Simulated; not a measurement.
# TbO: what a guessed cell relaxes into, part 2 of 3

Where does this trial cell of TbO go when cell and atoms are let free?

DFT PBE, scalar-relativistic, plane waves, PAW; 4f electrons in the core of a trivalent norm-conserving potential.

**4. Coarse relaxation, continued**

The end of the coarse run is made exact in the group found at a tolerance of 0.06 Å and reduced to its primitive cell.

input.yaml

```yaml
crystal:
  lattice:
    - [3.2908275172, 0.0, 0.0]
    - [-1.6454137586, 2.8499402293, 0.0]
    - [0.0, 0.0, 3.1295668263]
  atoms:
    - { symbol: Tb, position: [0.6666666667, 0.3333333333, 0.0] }
    - { symbol: O, position: [0.0, 0.0, 0.5] }
basis:
  ecutwfc: 690
kpoints:
  mp_grid: { grid: [6, 6, 6] }
hamiltonian:
  xc: pbe
  pseudopotentials:
    kind: paw
    paw: { Tb: "pseudopotentials/pbe/nc/lanthanide_3plus/Tb.nc.paw" }
scf:
  occupations: { method: gaussian, width: 0.1 }
  lower_state_search: "off"
output:
  forces: true
  stress: true
  eigenvalues: true
relax:
  adjacent_minimum: "off"
  f_tol: 0.04
  max_steps: 70
  cell: { stress_tol: 0.4 }
```

Run with:

```
> dft run input.yaml --threads 1 --pin off --max-ram 2560MiB --backend cpu --events-out ev --progress --plain --runs-dir out
```

The program printed:

```text
Warning: RAYON_NUM_THREADS=1 ignored (pool sized by the plan → 1); use --threads N
Tb: read from a norm-conserving record beside PAW files; such a site has no one-centre terms, and under a hybrid no exact exchange with its core (scaled_semilocal), whatever hamiltonian.pseudopotentials.frozen_core_exchange says
Engine: dft, aarch64-unknown-linux-gnu
Pseudopotentials: kind: paw
Pseudopotential: Tb, nc, valence charge 11, recommended cutoff 680.284656 eV (normal), <dir>
Pseudopotential: O, paw, valence charge 6, recommended cutoff 420 eV (normal), O.paw
Functional definition: PBE
  parameter kappa = 0.804
  parameter beta = 0.06672455060314922
  exchange = pbe_x(kappa = kappa, mu = beta*pi^2/3)
  correlation = pbe_c(beta = beta)
Crystal: 2 atoms, lattice volume = 29.351 Å³
Basis set: ecut = 690 eV, 1207 PW (Γ), exchange–correlation on 60×60×54 points (8 copies of the dense FFT grid, shifted against one another)
Bands: 13, of which v1, the nominal top of the filled ones, is band 9 counted from 1 (8 counted from 0)
Symmetry: 12 space group operations
Space group: P-6m2 (ITA 187), of the structure as read, at distance tolerance 3.1e-5 Å
k-points: 28 of 216 (time reversal used)
Non-local potential: Tb, projectors of the file, l = 0: 2, l = 1: 2, l = 2: 2, l = 3: 1
Non-local potential: O, projectors of the file, l = 0: 2, l = 1: 2, l = 2: 1
PAW form: soft (Blöchl's): semilocal exchange-correlation on the pseudo side does not see the compensation charge
PAW one-centre angular grid: O, 110 points (default); XC on 64 Gauss nodes
Initial density: superposition of atomic densities (chi_scale 0.1, normalization cell)
Initial wavefunctions: pseudopotential atomic-orbital guess
Functional: x = pbe(κ = 0.804, μ = 0.2195149727645171), c = pbe(β = 0.06672455060314922)
SCF iter   1: F=—  HF=-1731.692755 eV  |F-HF|=—  |Δ(HF+E_count)|=         —  Δρ=1.20e-1  dr2=5.04e0  ethr=3.10e-3  ⟨swp⟩=7.0  Hψ=2240  notcnv=0
preconditioner: auto → none  [metal: Δε(μ)=0.067 eV  Ē_g=18.697 eV  σ=0.100 eV  W_gap=0.33  n_scr=8 (ndim 8)  ℏωp=26.5 eV  f_vac=0.000  D(μ)=2.48/eV (n_scr^D=26)  sad-step TF]
SCF iter   2: F=—  HF=-1730.845689 eV  |F-HF|=—  |Δ(HF+E_count)|=   8.47e-1  Δρ=6.48e-2  dr2=1.73e0  ethr=3.10e-3  ⟨swp⟩=2.3  Hψ=800  notcnv=0  defer=4
SCF iter   3: F=—  HF=-1730.418443 eV  |F-HF|=—  |Δ(HF+E_count)|=   4.27e-1  Δρ=5.25e-3  dr2=4.87e-3  ethr=3.10e-3  ⟨swp⟩=3.1  Hψ=772  notcnv=0  defer=4
SCF iter   4: F=—  HF=-1730.418416 eV  |F-HF|=—  |Δ(HF+E_count)|=   2.65e-5  Δρ=1.24e-3  dr2=5.34e-4  ethr=2.87e-5  ⟨swp⟩=2.8  Hψ=822  notcnv=0  defer=6
SCF iter   5: F=—  HF=-1730.418371 eV  |F-HF|=—  |Δ(HF+E_count)|=   4.57e-5  Δρ=1.92e-4  dr2=9.11e-6  ethr=3.14e-6  ⟨swp⟩=2.5  Hψ=461  notcnv=0  defer=6
SCF iter   6: F=—  HF=-1730.418352 eV  |F-HF|=—  |Δ(HF+E_count)|=   1.83e-5  Δρ=3.69e-5  dr2=4.06e-7  ethr=5.36e-8  ⟨swp⟩=3.0  Hψ=596  notcnv=0  defer=6
SCF iter   7: F=-1730.418352 eV  HF=-1730.418352 eV  |F-HF|=1.61e-9  |Δ(HF+E_count)|=   3.49e-8  Δρ=4.48e-6  dr2=3.17e-9  ethr=5.88e-10  ⟨swp⟩=8.2  Hψ=2000  notcnv=0
SCF 1 converged in 7 iterations: F = -1730.418352 eV  dr2 = 3.17e-9
relax step   1: F+E_penalty+E_count = -1730.41835237 eV  Δ(F+E_penalty+E_count) = +0.000e0 eV  max|allowed force component| = 3.238e-17 eV/Å  Δτ_max = 0.0000 Å  P = -0.550 GPa  Ω = 29.351 Å³  (7 SCF iters, dr2 threshold 1.00e-7 eV, accepted)
Crystal: 2 atoms, lattice volume = 29.263 Å³
Basis set: ecut = 690 eV, 1183 PW (Γ), exchange–correlation on 60×60×54 points (8 copies of the dense FFT grid, shifted against one another)
Initial density: handed on by an earlier stage of this run
Initial wavefunctions: those handed on with the density
iter 1 solved again at ethr=1.65e-5 eV; its pass at ethr=3.10e-3 eV (dr2=2.80e-3 eV) is discarded
SCF iter   1: F=—  HF=-1730.417123 eV  |F-HF|=—  |Δ(HF+E_count)|=         —  Δρ=3.18e-3  dr2=3.00e-3  ethr=1.65e-5  ⟨swp⟩=2.3  Hψ=2928  notcnv=0
preconditioner: auto → none  [insulator: Δε(μ)=0.158 eV  Ē_g=17.960 eV  σ=0.100 eV  W_gap=0.69  n_scr=8 (ndim 8)  ℏωp=26.6 eV  f_vac=0.000  D(μ)=1.60/eV (n_scr^D=20)  ε∞_Penn≈3.2]
SCF iter   2: F=—  HF=-1730.416391 eV  |F-HF|=—  |Δ(HF+E_count)|=   7.32e-4  Δρ=1.20e-3  dr2=3.00e-4  ethr=1.65e-5  ⟨swp⟩=1.5  Hψ=439  notcnv=0
SCF iter   3: F=—  HF=-1730.416385 eV  |F-HF|=—  |Δ(HF+E_count)|=   5.71e-6  Δρ=2.38e-4  dr2=5.98e-6  ethr=1.76e-6  ⟨swp⟩=2.3  Hψ=583  notcnv=0
SCF iter   4: F=—  HF=-1730.416380 eV  |F-HF|=—  |Δ(HF+E_count)|=   4.88e-6  Δρ=5.07e-5  dr2=4.97e-7  ethr=3.52e-8  ⟨swp⟩=2.4  Hψ=607  notcnv=0
iter 5 did not close the SCF: its close was put off for the readings that it lacked (scf_convergence_deferred on its scf_iter line)
SCF iter   5: F=-1730.416380 eV  HF=-1730.416380 eV  |F-HF|=4.41e-10  |Δ(HF+E_count)|=   1.58e-7  Δρ=7.40e-6  dr2=9.34e-9  ethr=2.92e-9  ⟨swp⟩=2.2  Hψ=480  notcnv=0
SCF iter   6: F=-1730.416380 eV  HF=-1730.416380 eV  |F-HF|=5.35e-10  |Δ(HF+E_count)|=   3.05e-9  Δρ=1.86e-6  dr2=9.13e-10  ethr=5.49e-11  ⟨swp⟩=3.3  Hψ=1615  notcnv=0
SCF 2 converged in 6 iterations: F = -1730.416380 eV  dr2 = 9.13e-10
relax step   2: F+E_penalty+E_count = -1730.41638036 eV  Δ(F+E_penalty+E_count) = +1.972e-3 eV  max|allowed force component| = 8.789e-17 eV/Å  Δτ_max = 0.0000 Å  P = +0.057 GPa  Ω = 29.263 Å³  energy of the carried Pulay correction = +8.801e-6 eV  (6 SCF iters, dr2 threshold 2.00e-7 eV, rejected (line search))
Crystal: 2 atoms, lattice volume = 29.241 Å³
iter 1 solved again at ethr=6.53e-6 eV; its pass at ethr=3.10e-3 eV (dr2=1.11e-3 eV) is discarded
SCF iter   1: F=—  HF=-1730.420061 eV  |F-HF|=—  |Δ(HF+E_count)|=         —  Δρ=1.93e-3  dr2=1.07e-3  ethr=6.53e-6  ⟨swp⟩=2.3  Hψ=2920  notcnv=0
preconditioner: auto → none  [insulator: Δε(μ)=0.110 eV  Ē_g=17.945 eV  σ=0.100 eV  W_gap=0.53  n_scr=8 (ndim 8)  ℏωp=26.6 eV  f_vac=0.000  D(μ)=2.03/eV (n_scr^D=20)  ε∞_Penn≈3.2]
SCF iter   2: F=—  HF=-1730.419811 eV  |F-HF|=—  |Δ(HF+E_count)|=   2.51e-4  Δρ=7.32e-4  dr2=1.06e-4  ethr=6.29e-6  ⟨swp⟩=1.1  Hψ=372  notcnv=0
SCF iter   3: F=—  HF=-1730.419817 eV  |F-HF|=—  |Δ(HF+E_count)|=   6.27e-6  Δρ=1.52e-4  dr2=2.60e-6  ethr=6.22e-7  ⟨swp⟩=2.3  Hψ=575  notcnv=0
SCF iter   4: F=—  HF=-1730.419798 eV  |F-HF|=—  |Δ(HF+E_count)|=   1.95e-5  Δρ=3.10e-5  dr2=2.51e-7  ethr=1.53e-8  ⟨swp⟩=2.2  Hψ=615  notcnv=0
SCF iter   5: F=—  HF=-1730.419798 eV  |F-HF|=—  |Δ(HF+E_count)|=   9.16e-7  Δρ=5.07e-6  dr2=5.38e-9  ethr=1.48e-9  ⟨swp⟩=2.8  Hψ=563  notcnv=0
SCF iter   6: F=-1730.419798 eV  HF=-1730.419798 eV  |F-HF|=4.86e-10  |Δ(HF+E_count)|=  2.85e-10  Δρ=1.70e-6  dr2=7.81e-10  ethr=7.53e-12  ⟨swp⟩=6.0  Hψ=1795  notcnv=0
SCF 3 converged in 6 iterations: F = -1730.419798 eV  dr2 = 7.81e-10
relax step   3: F+E_penalty+E_count = -1730.41979842 eV  Δ(F+E_penalty+E_count) = -1.446e-3 eV  max|allowed force component| = 6.014e-17 eV/Å  Δτ_max = 0.0000 Å  P = +0.013 GPa  Ω = 29.241 Å³  energy of the carried Pulay correction = +9.248e-6 eV  (6 SCF iters, accepted)
Initial wavefunctions: pseudopotential atomic-orbital guess (no wavefunctions were taken with the density)
iter 1 solved again at ethr=3.60e-8 eV; its pass at ethr=3.10e-3 eV (dr2=6.13e-6 eV) is discarded
SCF iter   1: F=—  HF=-1730.419808 eV  |F-HF|=—  |Δ(HF+E_count)|=         —  Δρ=6.54e-6  dr2=1.59e-9  ethr=3.60e-8  ⟨swp⟩=4.2  Hψ=3597  notcnv=0
preconditioner: auto → none  [insulator: Δε(μ)=0.113 eV  Ē_g=17.947 eV  σ=0.100 eV  W_gap=0.54  n_scr=8 (ndim 8)  ℏωp=26.6 eV  f_vac=0.000  D(μ)=1.97/eV (n_scr^D=20)  ε∞_Penn≈3.2]
SCF iter   2: F=—  HF=-1730.419789 eV  |F-HF|=—  |Δ(HF+E_count)|=   1.88e-5  Δρ=3.20e-6  dr2=2.30e-10  ethr=9.34e-12  ⟨swp⟩=3.2  Hψ=739  notcnv=0
iter 3 did not close the SCF: its close was put off for the readings that it lacked (scf_convergence_deferred on its scf_iter line)
SCF iter   3: F=-1730.419789 eV  HF=-1730.419789 eV  |F-HF|=8.96e-11  |Δ(HF+E_count)|=  8.84e-10  Δρ=9.40e-7  dr2=1.87e-11  ethr=1.36e-12  ⟨swp⟩=2.5  Hψ=591  notcnv=0
iter 4 did not close the SCF: its close was put off for the readings that it lacked (scf_convergence_deferred on its scf_iter line)
SCF iter   4: F=-1730.419789 eV  HF=-1730.419789 eV  |F-HF|=2.73e-12  |Δ(HF+E_count)|=  9.03e-11  Δρ=1.40e-7  dr2=5.35e-13  ethr=1.00e-12  ⟨swp⟩=1.0  Hψ=364  notcnv=0
iter 5 did not close the SCF: its close was put off for the readings that it lacked (scf_convergence_deferred on its scf_iter line)
SCF iter   5: F=-1730.419789 eV  HF=-1730.419789 eV  |F-HF|=4.55e-13  |Δ(HF+E_count)|=  2.50e-12  Δρ=1.15e-8  dr2=8.30e-15  ethr=1.00e-12  ⟨swp⟩=1.0  Hψ=364  notcnv=0
iter 6 did not close the SCF: its close was put off for the readings that it lacked (scf_convergence_deferred on its scf_iter line)
SCF iter   6: F=-1730.419789 eV  HF=-1730.419789 eV  |F-HF|=0.00e0  |Δ(HF+E_count)|=  4.55e-13  Δρ=2.72e-9  dr2=5.81e-16  ethr=1.00e-12  ⟨swp⟩=1.0  Hψ=365  notcnv=0
SCF iter   7: F=-1730.419789 eV  HF=-1730.419789 eV  |F-HF|=4.55e-13  |Δ(HF+E_count)|=  4.55e-13  Δρ=5.82e-10  dr2=5.90e-17  ethr=1.00e-12  ⟨swp⟩=2.8  Hψ=1241  notcnv=0
SCF 4 converged in 7 iterations: F = -1730.419789 eV  dr2 = 5.90e-17
relax step   4: F+E_penalty+E_count = -1730.41978941 eV  Δ(F+E_penalty+E_count) = +9.004e-6 eV  max|allowed force component| = 6.014e-17 eV/Å  Δτ_max = 0.0000 Å  P = +0.012 GPa  Ω = 29.241 Å³  stress off target by 7.98e-2 GPa  SCF on the basis re-selected at this cell (its energy is not comparable with the rows above)  (7 SCF iters)
basis re-selected at this cell: Δ(F+E_penalty+E_count) = +9.004e-6 eV, ΔP = -0.001 GPa vs the last step (what re-selecting the basis moved, of the pressure what is left beyond the Pulay correction that the steps carried, after the strain that the cell walked since its last selection, with what the two solves' SCF thresholds leave and, on support functions, any second-order correction that the steps lacked; it is no measure of the basis error at this ecutwfc). This SCF's stress stands 7.98e-2 GPa from its target on what of the cell is left free (relax.cell.stress_tol is 4.00e-1 GPa) and its largest allowed force component is 6.01e-17 eV/Å (relax.f_tol is 4.00e-2 eV/Å): within both
SCF converged after 7 iterations
Free energy (F): -1730.419789 eV
Harris-Foulkes:  -1730.419789 eV  (|F-HF|=4.55e-13)
Internal energy: -1730.409922 eV  (E = F + TS)
E sigma→0 (E₀):  -1730.414856 eV
Entropy (-TS):   -0.009867 eV (-4.934 meV/atom)
Fermi energy:    14.823595 eV
--- Per-component energies (eV) ---
  E_band       = -51.369064
  E_kinetic    = 460.305450
  E_local      = -692.434517  (includes V_loc(G=0)·N_el)
  E_nonlocal   = 79.649386
  E_hartree    = 215.673640
  E_xc         = -369.638098
  E_vxc        = -294.921580  (∫ρ·V_xc dr)
  E_paw        = -157.765995  (= ΣΔE_a)
  E_vpaw       = -35.315360  (= ΣTr[D̂ρ^β])
  E_aug_tail   = 0.000279  (compensation charges beyond the density's cutoff)
  E_ewald      = -1266.200066
  E_smearing   = -0.009867  (= −TS)
  E_closure    = -0.000000  (closes the sum)
  Σ components = -1730.419789   (vs F -1730.419789, Δ=0.00e0)
--- Forces (eV/Å), atoms counted from 1 ---
  atom   1  Tb     0.00000000     0.00000000     0.00000000
  atom   2  O     -0.00000000     0.00000000    -0.00000000
  max |Σ_I F_I| component: 2.13e-16 eV/Å
--- Stress (GPa, compression-positive) ---
        0.058401       0.000000       0.000000
        0.000000       0.058401      -0.000000
        0.000000      -0.000000      -0.079819
  P = ⅓ Tr σ = 0.0123 GPa (0.123 kbar)
--- Band table (eV; the first three rows and the last of 28) ---
  k-point 0: bands = ["-31.4560", "-7.7390", "-7.7390", "-7.6541", "-5.1467", "9.7264", "9.7264", "10.6033", "12.7812", "14.7115", "18.2714", "18.2714", "21.0417"]
  k-point 1: bands = ["-31.4256", "-8.3426", "-7.7021", "-7.7021", "-4.5659", "9.4724", "9.8024", "9.8024", "13.9809", "15.7922", "17.5843", "17.5843", "20.6455"]
  k-point 2: bands = ["-31.3642", "-9.3083", "-7.6268", "-7.6268", "-3.7757", "8.0369", "9.9297", "9.9297", "15.7258", "16.7942", "16.7942", "18.4824", "19.4446"]
  k-point 27: bands = ["-31.2026", "-8.7461", "-8.4669", "-8.3686", "-4.7959", "7.6842", "8.9774", "10.3819", "16.2142", "18.3993", "19.4316", "20.9589", "21.5013"]
--- Relaxed structure (3 steps of the walk, 2 accepted, 1 SCFs on fresh bases) ---
  F+E_penalty+E_count = -1730.41978941 eV   max|allowed force component| = 6.014e-17 eV/Å   (the final SCF, on the basis selected at the relaxed cell)
  cell:  # Å, volume = 29.2413 Å³
    - [3.2965948997492314, 0.0, 1.3697647304368878e-34]
    - [-1.6482974498746157, 2.854934929169049, -2.886379242127258e-19]
    - [1.3026420369517388e-34, -3.169581113072406e-19, 3.106952634050006]
  atoms:
    - { symbol: Tb, position: [0.6666666666666665, 0.3333333333333333, 1.6851887013388314e-34] }
    - { symbol: O, position: [-2.775557561562891e-17, -1.2638915260041235e-33, 0.49999999999999994] }
```

Wall time 13 s (1 thread of Arm Neoverse V1, shared host); peak memory 0.28 GiB.

Relaxation path:

```
step  energy from step 1 (eV/cell)  largest force component (eV/Å)  pressure (GPa)  volume (Å³)
   1                        0.0000                          0.0000           -0.55        29.35
   2                        0.0020                          0.0000            0.06        29.26
   3                       -0.0014                          0.0000            0.01        29.24
   4                       -0.0014                          0.0000            0.01        29.24
```

Step 1 is the start. Step 4 repeats the geometry before it on a plane-wave basis chosen anew for that cell, so its energy need not be comparable with the rows above. Step 2 was tried and not accepted.

|  | before | after | change |
| --- | --- | --- | --- |
| a (Å) | 3.291 | 3.297 | +0.2 % |
| b (Å) | 3.291 | 3.297 | +0.2 % |
| c (Å) | 3.130 | 3.107 | -0.7 % |
| volume (Å³/atom) | 14.68 | 14.62 | -0.4 % |
| shortest distance (Å) | 2.461 | 2.457 | -0.2 % |
| space group (0.01 Å) | P-6m2 | P-6m2 | same |

Forces and stress were held to the start's 12 operations: a distortion of lower symmetry was not tested.

[end of part 2 of 3]
